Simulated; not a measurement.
# GaSiH4SBrO (singlet): from a generated start to a stationary point

Aim: relax a generated start of GaSiH4SBrO (singlet) and see which bonds hold.

Computed with an electronic-structure code, Gaussian basis. Level: RKS PBE0/def2-SVP.

### 1 The starting structure

9 atoms, charge 0, spin multiplicity 1.

Atoms are counted from 1 here; the program's logs count them from 0.

Bond lengths: Si1–O2 1.641 Å, Si1–H6 1.463 Å, Si1–H7 1.462 Å, Si1–H8 1.463 Å, O2–Ga3 1.749 Å, Ga3–S4 2.216 Å, Ga3–Br5 2.284 Å, S4–H9 1.330 Å. Angles: O2–Si1–H6 105.9°, O2–Si1–H7 107.8°, O2–Si1–H8 102.9°, H6–Si1–H7 112.7°, H6–Si1–H8 113.4°, H7–Si1–H8 113.2°, Si1–O2–Ga3 160.3°, O2–Ga3–S4 115.3°, O2–Ga3–Br5 114.1°, S4–Ga3–Br5 130.5°, Ga3–S4–H9 89.7°.

The start is a generated structure. Sticks and bond lists go by distance. No spin-orbit coupling is included. 

### 2 The run

in.yaml

```yaml
crystal:
  periodic: [false, false, false]
  atoms:
    - {symbol: Si, position_ang: [0.944910, -1.496530, -0.157360]}
    - {symbol: O, position_ang: [0.034380, -0.142910, 0.017240]}
    - {symbol: Ga, position_ang: [-0.563130, 1.482090, -0.228910]}
    - {symbol: S, position_ang: [-2.196770, 2.107410, 1.131350]}
    - {symbol: Br, position_ang: [0.479650, 2.615190, -1.915160]}
    - {symbol: H, position_ang: [2.190660, -1.236940, 0.563780]}
    - {symbol: H, position_ang: [1.156040, -1.710860, -1.587780]}
    - {symbol: H, position_ang: [0.116680, -2.529160, 0.464630]}
    - {symbol: H, position_ang: [-2.162420, 0.911720, 1.712210]}
basis:
  gaussian: {orbitals: def2-SVP}
hamiltonian: {xc: pbe0}
relax: {f_tol: 0.01, max_steps: 150}
```

Started as:

```sh
> dft run in.yaml --threads 2 --pin off --events-out ev --progress --plain --max-ram 34560MiB --backend cuda --devices 0, --max-vram 37GiB
```

Log:

```text
Functional definition: PBE0
  name "PBE0"
  cite "Adamo & Barone, J. Chem. Phys. 110, 6158 (1999) doi:10.1063/1.478522"
  cite "Perdew, Burke & Ernzerhof, Phys. Rev. Lett. 77, 3865 (1996) doi:10.1103/PhysRevLett.77.3865"
  parent pbe
  parameter a = 0.25
  parameter kappa = 0.804
  parameter beta = 0.06672455060314922
  exchange = (1 - a)*pbe_x(kappa = kappa, mu = beta*pi^2/3) + a*exact_x
  correlation = pbe_c(beta = beta)
1357 factors; integrals over basis functions are off by at most 6.0e-4 eV
mean field evaluation 1: about -143201.3138 eV, gradient 5.5e1 eV
mean field evaluation 2: about -143179.6832 eV, gradient 1.2e2 eV
mean field evaluation 4: about -143206.5872 eV, gradient 7.8e0 eV
mean field evaluation 8: about -143206.7080 eV, gradient 4.3e-2 eV
mean field -143206.70799306 eV, -5262.7494497521 hartree, gradient 5.8e-5 eV, S^2 0.000000; 0 other end points of the search recorded, 0 dependent functions left out
the calculation of the forces begins
reference -143206.70802434 eV, -5262.7494509015 hartree; 54, 54 occupied and 80, 80 virtual orbitals, 1357 factors
relax step   1: F+E_penalty+E_count = -143206.70799306 eV  Δ(F+E_penalty+E_count) = +0.000e0 eV  max|allowed force component| = 7.790e-1 eV/Å  Δτ_max = 0.0000 Å  (26 SCF iters, accepted)
these checks for a lower state are left out or cut short: starts, cluster_reference, orbital_swaps, neighbouring_geometries, increment
1357 factors; integrals over basis functions are off by at most 6.4e-4 eV
mean field evaluation 16: about -143206.8068 eV, gradient 6.6e0 eV
mean field -143206.86260597 eV, -5262.7551316715 hartree, gradient 2.0e-5 eV, S^2 0.000000; 0 other end points of the search recorded, 0 dependent functions left out
the calculation of the forces begins
reference -143206.86263762 eV, -5262.7551328346 hartree; 54, 54 occupied and 80, 80 virtual orbitals, 1357 factors
relax step   2: F+E_penalty+E_count = -143206.86260597 eV  Δ(F+E_penalty+E_count) = -1.546e-1 eV  max|allowed force component| = 2.083e-1 eV/Å  Δτ_max = 0.1639 Å  (29 SCF iters, accepted)
these checks for a lower state are left out or cut short: starts, cluster_reference, orbital_swaps, neighbouring_geometries, increment
1357 factors; integrals over basis functions are off by at most 6.6e-4 eV
mean field -143206.86885307 eV, -5262.7553612481 hartree, gradient 1.2e-5 eV, S^2 0.000000; 0 other end points of the search recorded, 0 dependent functions left out
the calculation of the forces begins
reference -143206.86888490 eV, -5262.7553624181 hartree; 54, 54 occupied and 80, 80 virtual orbitals, 1357 factors
relax step   3: F+E_penalty+E_count = -143206.86885307 eV  Δ(F+E_penalty+E_count) = -6.247e-3 eV  max|allowed force component| = 1.139e-1 eV/Å  Δτ_max = 0.1014 Å  (29 SCF iters, accepted)
these checks for a lower state are left out or cut short: starts, cluster_reference, orbital_swaps, neighbouring_geometries, increment
1357 factors; integrals over basis functions are off by at most 6.6e-4 eV
mean field evaluation 32: about -143206.8700 eV, gradient 8.4e-2 eV
mean field -143206.87000672 eV, -5262.7554036442 hartree, gradient 1.1e-5 eV, S^2 0.000000; 0 other end points of the search recorded, 0 dependent functions left out
the calculation of the forces begins
reference -143206.87003843 eV, -5262.7554048094 hartree; 54, 54 occupied and 80, 80 virtual orbitals, 1357 factors
relax step   4: F+E_penalty+E_count = -143206.87000672 eV  Δ(F+E_penalty+E_count) = -1.154e-3 eV  max|allowed force component| = 2.164e-1 eV/Å  Δτ_max = 0.0547 Å  (30 SCF iters, accepted)
these checks for a lower state are left out or cut short: starts, cluster_reference, orbital_swaps, neighbouring_geometries, increment
1357 factors; integrals over basis functions are off by at most 6.6e-4 eV
mean field -143206.87332708 eV, -5262.7555256652 hartree, gradient 1.1e-5 eV, S^2 0.000000; 0 other end points of the search recorded, 0 dependent functions left out
the calculation of the forces begins
reference -143206.87335882 eV, -5262.7555268314 hartree; 54, 54 occupied and 80, 80 virtual orbitals, 1357 factors
relax step   5: F+E_penalty+E_count = -143206.87332708 eV  Δ(F+E_penalty+E_count) = -3.320e-3 eV  max|allowed force component| = 7.081e-2 eV/Å  Δτ_max = 0.0254 Å  (31 SCF iters, accepted)
these checks for a lower state are left out or cut short: starts, cluster_reference, orbital_swaps, neighbouring_geometries, increment
1357 factors; integrals over basis functions are off by at most 6.7e-4 eV
mean field -143206.87785516 eV, -5262.7556920690 hartree, gradient 8.4e-6 eV, S^2 0.000000; 0 other end points of the search recorded, 0 dependent functions left out
the calculation of the forces begins
reference -143206.87788676 eV, -5262.7556932301 hartree; 54, 54 occupied and 80, 80 virtual orbitals, 1357 factors
relax step   6: F+E_penalty+E_count = -143206.87785516 eV  Δ(F+E_penalty+E_count) = -4.528e-3 eV  max|allowed force component| = 1.209e-1 eV/Å  Δτ_max = 0.0549 Å  (29 SCF iters, accepted)
these checks for a lower state are left out or cut short: starts, cluster_reference, orbital_swaps, neighbouring_geometries, increment
1357 factors; integrals over basis functions are off by at most 7.2e-4 eV
mean field -143206.88619821 eV, -5262.7559986705 hartree, gradient 1.4e-5 eV, S^2 0.000000; 0 other end points of the search recorded, 0 dependent functions left out
the calculation of the forces begins
reference -143206.88622952 eV, -5262.7559998208 hartree; 54, 54 occupied and 80, 80 virtual orbitals, 1357 factors
relax step   7: F+E_penalty+E_count = -143206.88619821 eV  Δ(F+E_penalty+E_count) = -8.343e-3 eV  max|allowed force component| = 2.025e-1 eV/Å  Δτ_max = 0.1949 Å  (30 SCF iters, accepted)
these checks for a lower state are left out or cut short: starts, cluster_reference, orbital_swaps, neighbouring_geometries, increment
1357 factors; integrals over basis functions are off by at most 7.1e-4 eV
mean field evaluation 64: about -143206.8896 eV, gradient 8.2e-6 eV
mean field -143206.88963246 eV, -5262.7561248768 hartree, gradient 8.2e-6 eV, S^2 0.000000; 0 other end points of the search recorded, 0 dependent functions left out
the calculation of the forces begins
reference -143206.88966385 eV, -5262.7561260301 hartree; 54, 54 occupied and 80, 80 virtual orbitals, 1357 factors
relax step   8: F+E_penalty+E_count = -143206.88963246 eV  Δ(F+E_penalty+E_count) = -3.434e-3 eV  max|allowed force component| = 9.834e-2 eV/Å  Δτ_max = 0.0399 Å  (30 SCF iters, accepted)
these checks for a lower state are left out or cut short: starts, cluster_reference, orbital_swaps, neighbouring_geometries, increment
1357 factors; integrals over basis functions are off by at most 7.3e-4 eV
mean field -143206.89124438 eV, -5262.7561841136 hartree, gradient 9.5e-6 eV, S^2 0.000000; 0 other end points of the search recorded, 0 dependent functions left out
the calculation of the forces begins
reference -143206.89127560 eV, -5262.7561852609 hartree; 54, 54 occupied and 80, 80 virtual orbitals, 1357 factors
relax step   9: F+E_penalty+E_count = -143206.89124438 eV  Δ(F+E_penalty+E_count) = -1.612e-3 eV  max|allowed force component| = 1.222e-1 eV/Å  Δτ_max = 0.0718 Å  (30 SCF iters, accepted)
these checks for a lower state are left out or cut short: starts, cluster_reference, orbital_swaps, neighbouring_geometries, increment
1357 factors; integrals over basis functions are off by at most 7.2e-4 eV
mean field -143206.89230876 eV, -5262.7562232291 hartree, gradient 9.8e-6 eV, S^2 0.000000; 0 other end points of the search recorded, 0 dependent functions left out
the calculation of the forces begins
reference -143206.89233995 eV, -5262.7562243752 hartree; 54, 54 occupied and 80, 80 virtual orbitals, 1357 factors
relax step  10: F+E_penalty+E_count = -143206.89230876 eV  Δ(F+E_penalty+E_count) = -1.064e-3 eV  max|allowed force component| = 1.730e-2 eV/Å  Δτ_max = 0.0167 Å  (30 SCF iters, accepted)
these checks for a lower state are left out or cut short: starts, cluster_reference, orbital_swaps, neighbouring_geometries, increment
1357 factors; integrals over basis functions are off by at most 7.3e-4 eV
mean field -143206.89249525 eV, -5262.7562300822 hartree, gradient 9.8e-6 eV, S^2 0.000000; 0 other end points of the search recorded, 0 dependent functions left out
the calculation of the forces begins
reference -143206.89252639 eV, -5262.7562312267 hartree; 54, 54 occupied and 80, 80 virtual orbitals, 1357 factors
relax step  11: F+E_penalty+E_count = -143206.89249525 eV  Δ(F+E_penalty+E_count) = -1.865e-4 eV  max|allowed force component| = 2.114e-2 eV/Å  Δτ_max = 0.0342 Å  (30 SCF iters, accepted)
these checks for a lower state are left out or cut short: starts, cluster_reference, orbital_swaps, neighbouring_geometries, increment
1357 factors; integrals over basis functions are off by at most 7.3e-4 eV
mean field -143206.89236832 eV, -5262.7562254176 hartree, gradient 9.8e-6 eV, S^2 0.000000; 0 other end points of the search recorded, 0 dependent functions left out
the calculation of the forces begins
reference -143206.89239946 eV, -5262.7562265622 hartree; 54, 54 occupied and 80, 80 virtual orbitals, 1357 factors
relax step  12: F+E_penalty+E_count = -143206.89236832 eV  Δ(F+E_penalty+E_count) = +1.269e-4 eV  max|allowed force component| = 2.370e-2 eV/Å  Δτ_max = 0.0295 Å  (30 SCF iters, rejected (line search))
these checks for a lower state are left out or cut short: starts, cluster_reference, orbital_swaps, neighbouring_geometries, increment
1357 factors; integrals over basis functions are off by at most 7.3e-4 eV
mean field evaluation 96: about -143206.8926 eV, gradient 4.8e-4 eV
mean field -143206.89258749 eV, -5262.7562334720 hartree, gradient 2.2e-5 eV, S^2 0.000000; 0 other end points of the search recorded, 0 dependent functions left out
the calculation of the forces begins
reference -143206.89261863 eV, -5262.7562346165 hartree; 54, 54 occupied and 80, 80 virtual orbitals, 1357 factors
relax step  13: F+E_penalty+E_count = -143206.89258749 eV  Δ(F+E_penalty+E_count) = -9.224e-5 eV  max|allowed force component| = 9.088e-3 eV/Å  Δτ_max = 0.0077 Å  (24 SCF iters, accepted)
1357 factors; integrals over basis functions are off by at most 7.3e-4 eV
mean field -143206.89258749 eV, -5262.7562334720 hartree, gradient 2.2e-5 eV, S^2 0.000000; 1 other end points of the search recorded, 0 dependent functions left out
the calculation of the forces begins
reference -143206.89261863 eV, -5262.7562346165 hartree; 54, 54 occupied and 80, 80 virtual orbitals, 1357 factors
Total energy: -143206.89261863 eV, -5262.7562346165 hartree
Atom 0 at     0.942902    -1.484352    -0.170150 Å, force     0.009088     0.006739    -0.000384 eV/Å
Atom 1 at    -0.143864    -0.301501     0.258881 Å, force    -0.007381     0.005334     0.002309 eV/Å
Atom 2 at    -0.579325     1.367310    -0.134679 Å, force     0.004772    -0.001393    -0.002090 eV/Å
Atom 3 at    -2.191962     2.319907     0.981962 Å, force     0.000462    -0.003102    -0.001119 eV/Å
Atom 4 at     0.550774     2.456266    -1.782007 Å, force     0.000697     0.001239    -0.001739 eV/Å
Atom 5 at     2.290617    -1.193968     0.407513 Å, force     0.001537    -0.002324     0.001067 eV/Å
Atom 6 at     1.071535    -1.585714    -1.656453 Å, force    -0.003810    -0.003357     0.000619 eV/Å
Atom 7 at     0.450973    -2.784935     0.369781 Å, force    -0.002227    -0.002739    -0.002150 eV/Å
Atom 8 at    -2.391651     1.206997     1.725150 Å, force    -0.003137    -0.000396     0.003486 eV/Å
Dipole moment:    -0.085278    -0.149428     0.155950 e Å
```

Run time: 15 s. Hardware: 1 × NVIDIA H100 80GB HBM3 with 2 threads of AMD EPYC 7R13 (Zen 3), shared host; peak host memory 0.9 GiB.

The steps of the relaxation:

| step | energy from step 1 (eV) | largest force component (eV/Å) |
| --- | --- | --- |
| 1 | 0.0000 | 0.7790 |
| 2 | -0.1546 | 0.2083 |
| 3 | -0.1609 | 0.1139 |
| 4 | -0.1620 | 0.2164 |
| 5 | -0.1653 | 0.0708 |
| 6 | -0.1699 | 0.1209 |
| 7 | -0.1782 | 0.2025 |
| 8 | -0.1816 | 0.0983 |
| 9 | -0.1833 | 0.1222 |
| 10 | -0.1843 | 0.0173 |
| 11 | -0.1845 | 0.0211 |
| 12 | -0.1844 | 0.0237 |
| 13 | -0.1846 | 0.0091 |

Distances of close pairs at the start and the end, largest changes first:

| bond | before (Å) | after (Å) | change (Å) |
| --- | --- | --- | --- |
| Ga3–S4 | 2.216 | 2.181 | -0.035 |
| Si1–H7 | 1.462 | 1.495 | +0.034 |
| Si1–H6 | 1.463 | 1.495 | +0.032 |
| Si1–H8 | 1.463 | 1.492 | +0.029 |
| S4–H9 | 1.330 | 1.353 | +0.023 |
| Si1–O2 | 1.641 | 1.663 | +0.022 |
| O2–Ga3 | 1.749 | 1.769 | +0.020 |
| Ga3–Br5 | 2.284 | 2.275 | -0.008 |

Mulliken charges at the end point, from the report:

| atom | value (e) |
| --- | --- |
| Si1 | 0.58 |
| O2 | -0.63 |
| Ga3 | 0.65 |
| S4 | -0.19 |
| Br5 | -0.23 |
| H6 | -0.10 |
| H7 | -0.10 |
| H8 | -0.10 |
| H9 | 0.12 |

At the end: Bond lengths: Si1–O2 1.663 Å, Si1–H6 1.495 Å, Si1–H7 1.495 Å, Si1–H8 1.492 Å, O2–Ga3 1.769 Å, Ga3–S4 2.181 Å, Ga3–Br5 2.275 Å, S4–H9 1.353 Å. Angles: O2–Si1–H6 110.6°, O2–Si1–H7 111.2°, O2–Si1–H8 108.1°, H6–Si1–H7 108.6°, H6–Si1–H8 109.1°, H7–Si1–H8 109.2°, Si1–O2–Ga3 140.8°, O2–Ga3–S4 118.7°, O2–Ga3–Br5 119.4°, S4–Ga3–Br5 121.9°, Ga3–S4–H9 91.8°.

### 3 Summary of results

| quantity | value |
| --- | --- |
| steps | 13 |
| energy gained | 0.185 eV |
| shift from the start (rms) | 0.267 Å |
| total energy | -143206.8926 eV |
| dipole moment | 1.12 D |

What this shows: The bonds of the start are those of the end. Ga3–S4 went from 2.216 to 2.181 Å. No vibrations were run, so this is a stationary point, not a proven minimum, and this spin need not be the ground state's.
